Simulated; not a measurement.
# Rh: biaxial against axial strain, part 2 of 3

Aim: for Rh, strain the cell in the xy plane and along z independently.

DFT PBEsol, scalar-relativistic, plane waves, PAW.

## Step 11: At p = 0.030, q = 0.030

Contents of input.yaml:

```yaml
crystal:
  lattice:
    - [0.0, 1.9585965, 1.9585965]
    - [1.9585965, 0.0, 1.9585965]
    - [1.9585965, 1.9585965, 0.0]
  atoms:
    - { symbol: Rh, position: [0.0, 0.0, 0.0] }
basis:
  ecutwfc: 420
kpoints:
  mp_grid: { grid: [22, 22, 22] }
hamiltonian:
  xc: pbesol
scf:
  occupations: { method: gaussian, width: 0.15 }
output:
  forces: true
  stress: true
  eigenvalues: true
  write_density: true
  write_potential: true
  elf: true
  volumetric_format: npy
```

Run with:

```bash
$ dft run input.yaml --threads 1 --pin off --max-ram 2560MiB --backend cpu --events-out ev --progress --plain --runs-dir out
```

The log of the run, cut to the lines that bear on the results:

```text
[...]
SCF converged after 6 iterations
Free energy (F): -6338.626603 eV
[...]
E sigma→0 (E₀):  -6338.617928 eV
Entropy (-TS):   -0.017350 eV (-17.350 meV/atom)
Fermi energy:    19.792767 eV
[...]
--- Forces (eV/Å), atoms counted from 1 ---
  atom   1  Rh    -0.00000000    -0.00000000     0.00000000
[...]
--- Stress (GPa, compression-positive) ---
      -23.893924      -0.000000       0.000000
       -0.000000     -23.893924       0.000000
       -0.000000       0.000000     -23.893924
  P = ⅓ Tr σ = -23.8939 GPa (-238.939 kbar)
--- Band table (eV; the first three rows and the last of 328) ---
  k-point 0: bands = ["-58.7680", "-26.3543", "-26.3543", "-26.3543", "12.3879", "17.0976", "17.0976", "17.0976", "18.9329", "18.9329", "35.5836", "40.4447", "40.4447"]
[...]
```

Run time: 10 s. Hardware: 1 thread of Intel Xeon at 2.50GHz (Skylake/Cascade Lake), shared host; peak memory 0.37 GiB.

The maps below are laid out on this run's own conventional cell (a, b, c = 3.917, 3.917, 3.917 Å).

Density in a lattice plane of the grid's cell (edges 3.92 and 3.92 Å, at 0.000 of the third edge), which holds Rh.

Ten even steps from ' ' (0.14 e/Å³) to '@' (15.13 e/Å³):
```
%%%%**==::..                          ..::==**%%
**++==::..                              ..::==++
----::..                                  ..::--
....                                          ..
                                                
                      ......                    
                  ..::------::..                
                ..::==++**++==::..              
              ..::==**%%%%%%**==::..            
              ..::==##@@@@@@##==::..            
              ..::==**%%%%%%**==::..            
                ..::==++**++==::..              
                  ..::------::..                
                      ......                    
                                                
....                                          ..
----::..                                  ..::--
**++==::..                              ..::==++
%%%%**==::..                          ..::==**%%
@@@@##==::..                          ..::==##@@
```
Columns run along the first of these edges and rows up along the second, over one cell in 24 and 20 even steps from the bottom left corner. Atoms in the plane (fractional): Rh at (0.00, 0.00), Rh at (0.50, 0.50).

ELF in the same plane.

Ten even steps from '0' (0.17) to '9' (0.78):
```
999874100000000000147899
998753100000000000135789
887531011000000011013578
554211111000000011111245
211111111111211111111111
000011111245554211111000
000011013578887531011000
000000135789998753100000
000000147899999874100000
000000257999999975200000
000000147899999874100000
000000135789998753100000
000011013578887531011000
000011111245554211111000
211111111111211111111111
554211111000000011111245
887531011000000011013578
998753100000000000135789
999874100000000000147899
999975200000000000257999
```
Columns run along the first of these edges and rows up along the second, over one cell in 24 and 20 even steps from the bottom left corner. Atoms in the plane (fractional): Rh at (0.00, 0.00), Rh at (0.50, 0.50).

Both are smooth fields of the valence electrons: close to the nuclei they are not physical.

## Step 12: Point p = -0.030, q = -0.015

Contents of input.yaml:

```yaml
crystal:
  lattice:
    - [0.0, 1.8445035, 1.87302675]
    - [1.8445035, 0.0, 1.87302675]
    - [1.8445035, 1.8445035, 0.0]
  atoms:
    - { symbol: Rh, position: [0.0, 0.0, 0.0] }
basis:
  ecutwfc: 420
kpoints:
  mp_grid: { grid: [22, 22, 22] }
hamiltonian:
  xc: pbesol
scf:
  occupations: { method: gaussian, width: 0.15 }
output:
  forces: true
  stress: true
  eigenvalues: true
```

Run with:

```bash
$ dft run input.yaml --threads 1 --pin off --max-ram 2560MiB --backend cpu --events-out ev --progress --plain --runs-dir out
```

The log of the run, cut to the lines that bear on the results:

```text
[...]
SCF converged after 6 iterations
Free energy (F): -6338.706789 eV
[...]
E sigma→0 (E₀):  -6338.700159 eV
Entropy (-TS):   -0.013260 eV (-13.260 meV/atom)
Fermi energy:    24.508799 eV
[...]
--- Forces (eV/Å), atoms counted from 1 ---
  atom   1  Rh     0.00000000     0.00000000     0.00000000
[...]
--- Stress (GPa, compression-positive) ---
       21.494058       0.000000       0.000000
        0.000000      21.494058       0.000000
        0.000000       0.000000      16.714204
  P = ⅓ Tr σ = 19.9008 GPa (199.008 kbar)
--- Band table (eV; the first three rows and the last of 834) ---
  k-point 0: bands = ["-54.5515", "-21.9342", "-21.9243", "-21.9243", "15.8869", "20.9023", "21.0882", "21.0882", "23.2874", "23.5169", "40.1327", "45.5214", "46.0330"]
[...]
```

Run time: 15 s. Hardware: 1 thread of Intel Xeon at 2.50GHz (Skylake/Cascade Lake), shared host; peak memory 0.43 GiB.

## Step 13: Point p = -0.030, q = 0.015

input.yaml, as its differences from that of step 12:

```diff
@@ -2,4 +2,4 @@
   lattice:
-    - [0.0, 1.8445035, 1.87302675]
-    - [1.8445035, 0.0, 1.87302675]
+    - [0.0, 1.8445035, 1.93007325]
+    - [1.8445035, 0.0, 1.93007325]
     - [1.8445035, 1.8445035, 0.0]
```

Run with:

```bash
$ dft run input.yaml --threads 1 --pin off --max-ram 2560MiB --backend cpu --events-out ev --progress --plain --runs-dir out
```

The log of the run, cut to the lines that bear on the results:

```text
Warning: RAYON_NUM_THREADS=1 ignored (pool sized by the plan → 1); use --threads N
[...]
[... 3 set-up lines as earlier in the session ...]
[...]
Crystal: 1 atoms, lattice volume = 13.133 Å³
Basis set: ecut = 420 eV, 267 PW (Γ), exchange–correlation on 36×36×36 points (8 copies of the dense FFT grid, shifted against one another)
[...]
--- Forces (eV/Å), atoms counted from 1 ---
  atom   1  Rh     0.00000000     0.00000000     0.00000000
[...]
--- Stress (GPa, compression-positive) ---
       13.653161       0.000000       0.000000
        0.000000      13.653161       0.000000
        0.000000       0.000000       0.471630
  P = ⅓ Tr σ = 9.2593 GPa (92.593 kbar)
--- Band table (eV; the first three rows and the last of 834) ---
  k-point 0: bands = ["-55.3659", "-22.8072", "-22.7792", "-22.7792", "15.1961", "19.9173", "20.4576", "20.4576", "22.1932", "22.8526", "39.2995", "43.9007", "45.3235"]
[...]
```

Run time: 17 s. Hardware: 1 thread of Intel Xeon at 2.50GHz (Skylake/Cascade Lake), shared host; peak memory 0.43 GiB.

## Step 14: Point p = -0.015, q = -0.030

input.yaml, as its differences from that of step 13:

```diff
@@ -2,5 +2,5 @@
   lattice:
-    - [0.0, 1.8445035, 1.93007325]
-    - [1.8445035, 0.0, 1.93007325]
-    - [1.8445035, 1.8445035, 0.0]
+    - [0.0, 1.87302675, 1.8445035]
+    - [1.87302675, 0.0, 1.8445035]
+    - [1.87302675, 1.87302675, 0.0]
   atoms:
```

Run with:

```bash
$ dft run input.yaml --threads 1 --pin off --max-ram 2560MiB --backend cpu --events-out ev --progress --plain --runs-dir out
```

The log of the run, cut to the lines that bear on the results:

```text
[...]
SCF converged after 6 iterations
Free energy (F): -6338.727679 eV
[...]
E sigma→0 (E₀):  -6338.720891 eV
Entropy (-TS):   -0.013577 eV (-13.577 meV/atom)
Fermi energy:    24.035478 eV
[...]
--- Forces (eV/Å), atoms counted from 1 ---
  atom   1  Rh     0.00000000     0.00000000    -0.00000000
[...]
--- Stress (GPa, compression-positive) ---
       12.607331       0.000000       0.000000
        0.000000      12.607331       0.000000
        0.000000       0.000000      17.056628
  P = ⅓ Tr σ = 14.0904 GPa (140.904 kbar)
--- Band table (eV; the first three rows and the last of 834) ---
  k-point 0: bands = ["-54.9723", "-22.3763", "-22.3763", "-22.3668", "15.5299", "20.5757", "20.5757", "20.7534", "22.8449", "23.0640", "39.6881", "45.1643", "45.1643"]
[...]
```

Wall time 18 s (1 thread of Intel Xeon at 2.50GHz (Skylake/Cascade Lake), shared host); peak memory 0.43 GiB.

## Step 15: Point p = -0.015, q = 0.000

input.yaml, as its differences from that of step 14:

```diff
@@ -2,4 +2,4 @@
   lattice:
-    - [0.0, 1.87302675, 1.8445035]
-    - [1.87302675, 0.0, 1.8445035]
+    - [0.0, 1.87302675, 1.90155]
+    - [1.87302675, 0.0, 1.90155]
     - [1.87302675, 1.87302675, 0.0]
```

Run with:

```bash
$ dft run input.yaml --threads 1 --pin off --max-ram 2560MiB --backend cpu --events-out ev --progress --plain --runs-dir out
```

The log of the run, cut to the lines that bear on the results:

```text
Warning: RAYON_NUM_THREADS=1 ignored (pool sized by the plan → 1); use --threads N
[...]
[... 3 set-up lines as earlier in the session ...]
[...]
Crystal: 1 atoms, lattice volume = 13.342 Å³
Basis set: ecut = 420 eV, 267 PW (Γ), exchange–correlation on 36×36×36 points (8 copies of the dense FFT grid, shifted against one another)
[...]
--- Forces (eV/Å), atoms counted from 1 ---
  atom   1  Rh     0.00000000    -0.00000000     0.00000000
[...]
--- Stress (GPa, compression-positive) ---
        5.142160       0.000000       0.000000
        0.000000       5.142160       0.000000
        0.000000       0.000000       1.009011
  P = ⅓ Tr σ = 3.7644 GPa (37.644 kbar)
--- Band table (eV; the first three rows and the last of 834) ---
  k-point 0: bands = ["-55.7904", "-23.2428", "-23.2338", "-23.2338", "14.8412", "19.7590", "19.9313", "19.9313", "21.9802", "22.1907", "38.8186", "43.9840", "44.4601"]
[...]
```

Run time: 18 s. Hardware: 1 thread of Intel Xeon at 2.50GHz (Skylake/Cascade Lake), shared host; peak memory 0.43 GiB.

## Step 16: At p = -0.015, q = 0.030

input.yaml, as its differences from that of step 15:

```diff
@@ -2,4 +2,4 @@
   lattice:
-    - [0.0, 1.87302675, 1.90155]
-    - [1.87302675, 0.0, 1.90155]
+    - [0.0, 1.87302675, 1.9585965]
+    - [1.87302675, 0.0, 1.9585965]
     - [1.87302675, 1.87302675, 0.0]
```

Run with:

```bash
$ dft run input.yaml --threads 1 --pin off --max-ram 2560MiB --backend cpu --events-out ev --progress --plain --runs-dir out
```

The log of the run, cut to the lines that bear on the results:

```text
[...]
SCF converged after 6 iterations
Free energy (F): -6338.735146 eV
[...]
E sigma→0 (E₀):  -6338.727690 eV
Entropy (-TS):   -0.014913 eV (-14.913 meV/atom)
Fermi energy:    22.251373 eV
[...]
--- Forces (eV/Å), atoms counted from 1 ---
  atom   1  Rh     0.00000000     0.00000000     0.00000000
[...]
--- Stress (GPa, compression-positive) ---
       -0.776608       0.000000       0.000000
        0.000000      -0.776608       0.000000
        0.000000       0.000000     -12.132986
  P = ⅓ Tr σ = -4.5621 GPa (-45.621 kbar)
--- Band table (eV; the first three rows and the last of 834) ---
  k-point 0: bands = ["-56.5596", "-24.0621", "-24.0370", "-24.0370", "14.1981", "18.8317", "19.3327", "19.3327", "20.9548", "21.5599", "38.0216", "42.4529", "43.7684"]
[...]
```

It took 17 s on 1 thread of Intel Xeon at 2.50GHz (Skylake/Cascade Lake), shared host; peak memory 0.44 GiB.

## Step 17: p = 0.000, q = -0.015

input.yaml, as its differences from that of step 16:

```diff
@@ -2,5 +2,5 @@
   lattice:
-    - [0.0, 1.87302675, 1.9585965]
-    - [1.87302675, 0.0, 1.9585965]
-    - [1.87302675, 1.87302675, 0.0]
+    - [0.0, 1.90155, 1.87302675]
+    - [1.90155, 0.0, 1.87302675]
+    - [1.90155, 1.90155, 0.0]
   atoms:
```

Run with:

```bash
$ dft run input.yaml --threads 1 --pin off --max-ram 2560MiB --backend cpu --events-out ev --progress --plain --runs-dir out
```

The log of the run, cut to the lines that bear on the results:

```text
[...]
SCF converged after 6 iterations
Free energy (F): -6338.751472 eV
[...]
E sigma→0 (E₀):  -6338.744176 eV
Entropy (-TS):   -0.014592 eV (-14.592 meV/atom)
Fermi energy:    22.672162 eV
[...]
--- Forces (eV/Å), atoms counted from 1 ---
  atom   1  Rh     0.00000000     0.00000000    -0.00000000
[...]
--- Stress (GPa, compression-positive) ---
       -2.092107       0.000000       0.000000
        0.000000      -2.092107       0.000000
        0.000000       0.000000       1.763112
  P = ⅓ Tr σ = -0.8070 GPa (-8.070 kbar)
--- Band table (eV; the first three rows and the last of 834) ---
  k-point 0: bands = ["-56.1879", "-23.6581", "-23.6581", "-23.6493", "14.5090", "19.4491", "19.4491", "19.6140", "21.5631", "21.7643", "38.3937", "43.6365", "43.6365"]
[...]
```

Run time: 18 s. Hardware: 1 thread of Intel Xeon at 2.50GHz (Skylake/Cascade Lake), shared host; peak memory 0.43 GiB.

## Step 18: At p = 0.000, q = 0.015

input.yaml, as its differences from that of step 17:

```diff
@@ -2,4 +2,4 @@
   lattice:
-    - [0.0, 1.90155, 1.87302675]
-    - [1.90155, 0.0, 1.87302675]
+    - [0.0, 1.90155, 1.93007325]
+    - [1.90155, 0.0, 1.93007325]
     - [1.90155, 1.90155, 0.0]
@@ -19 +19,5 @@
   eigenvalues: true
+  write_density: true
+  write_potential: true
+  elf: true
+  volumetric_format: npy
```

Run with:

```bash
$ dft run input.yaml --threads 1 --pin off --max-ram 2560MiB --backend cpu --events-out ev --progress --plain --runs-dir out
```

The log of the run, cut to the lines that bear on the results:

```text
[...]
SCF converged after 6 iterations
Free energy (F): -6338.738690 eV
[...]
E sigma→0 (E₀):  -6338.731029 eV
Entropy (-TS):   -0.015321 eV (-15.321 meV/atom)
Fermi energy:    21.808291 eV
[...]
--- Forces (eV/Å), atoms counted from 1 ---
  atom   1  Rh    -0.00000000     0.00000000     0.00000000
[...]
--- Stress (GPa, compression-positive) ---
       -7.694823       0.000000       0.000000
        0.000000      -7.694823       0.000000
        0.000000       0.000000     -11.262736
  P = ⅓ Tr σ = -8.8841 GPa (-88.841 kbar)
--- Band table (eV; the first three rows and the last of 834) ---
  k-point 0: bands = ["-56.9603", "-24.4717", "-24.4635", "-24.4635", "13.8678", "18.6782", "18.8381", "18.8381", "20.7483", "20.9416", "37.5624", "42.5135", "42.9499"]
[...]
```

It took 19 s on 1 thread of Intel Xeon at 2.50GHz (Skylake/Cascade Lake), shared host; peak memory 0.45 GiB.

The maps below are laid out on this run's own conventional cell (a, b, c = 2.689, 2.689, 3.860 Å).

Density in a lattice plane of the grid's cell (edges 2.69 and 3.86 Å, at 0.000 of the third edge), which holds Rh.

Ten even steps from '0' (0.16 e/Å³) to '9' (15.13 e/Å³):
```
8863200000002368
6542100000001245
3321000000000123
1100000000000001
0000000000000000
0000000000000000
0000000000000000
0000000000000000
0000000000000000
0000000000000000
0000000000000000
0000000000000000
0000000000000000
0000000000000000
0000000000000000
1100000000000001
3321000000000123
6542100000001245
8863200000002368
9964210000012469
```
Columns run along the first of these edges and rows up along the second, over one cell in 16 and 20 even steps from the bottom left corner. Atoms in the plane (fractional): Rh at (0.00, 0.00).

ELF in the same plane.

Ten even steps from '0' (0.18) to '9' (0.78):
```
9998631111136899
9987420010024789
8864200111002468
5532100111001235
2110001111100011
0000111111111000
0000111111111000
0000111111111000
0000011111110000
0000011111110000
0000011111110000
0000111111111000
0000111111111000
0000111111111000
2110001111100011
5532100111001235
8864200111002468
9987420010024789
9998631111136899
9998631111136899
```
Columns run along the first of these edges and rows up along the second, over one cell in 16 and 20 even steps from the bottom left corner. Atoms in the plane (fractional): Rh at (0.00, 0.00).

Both are smooth fields of the valence electrons: close to the nuclei they are not physical.

(Continued in part 3 of 3.)
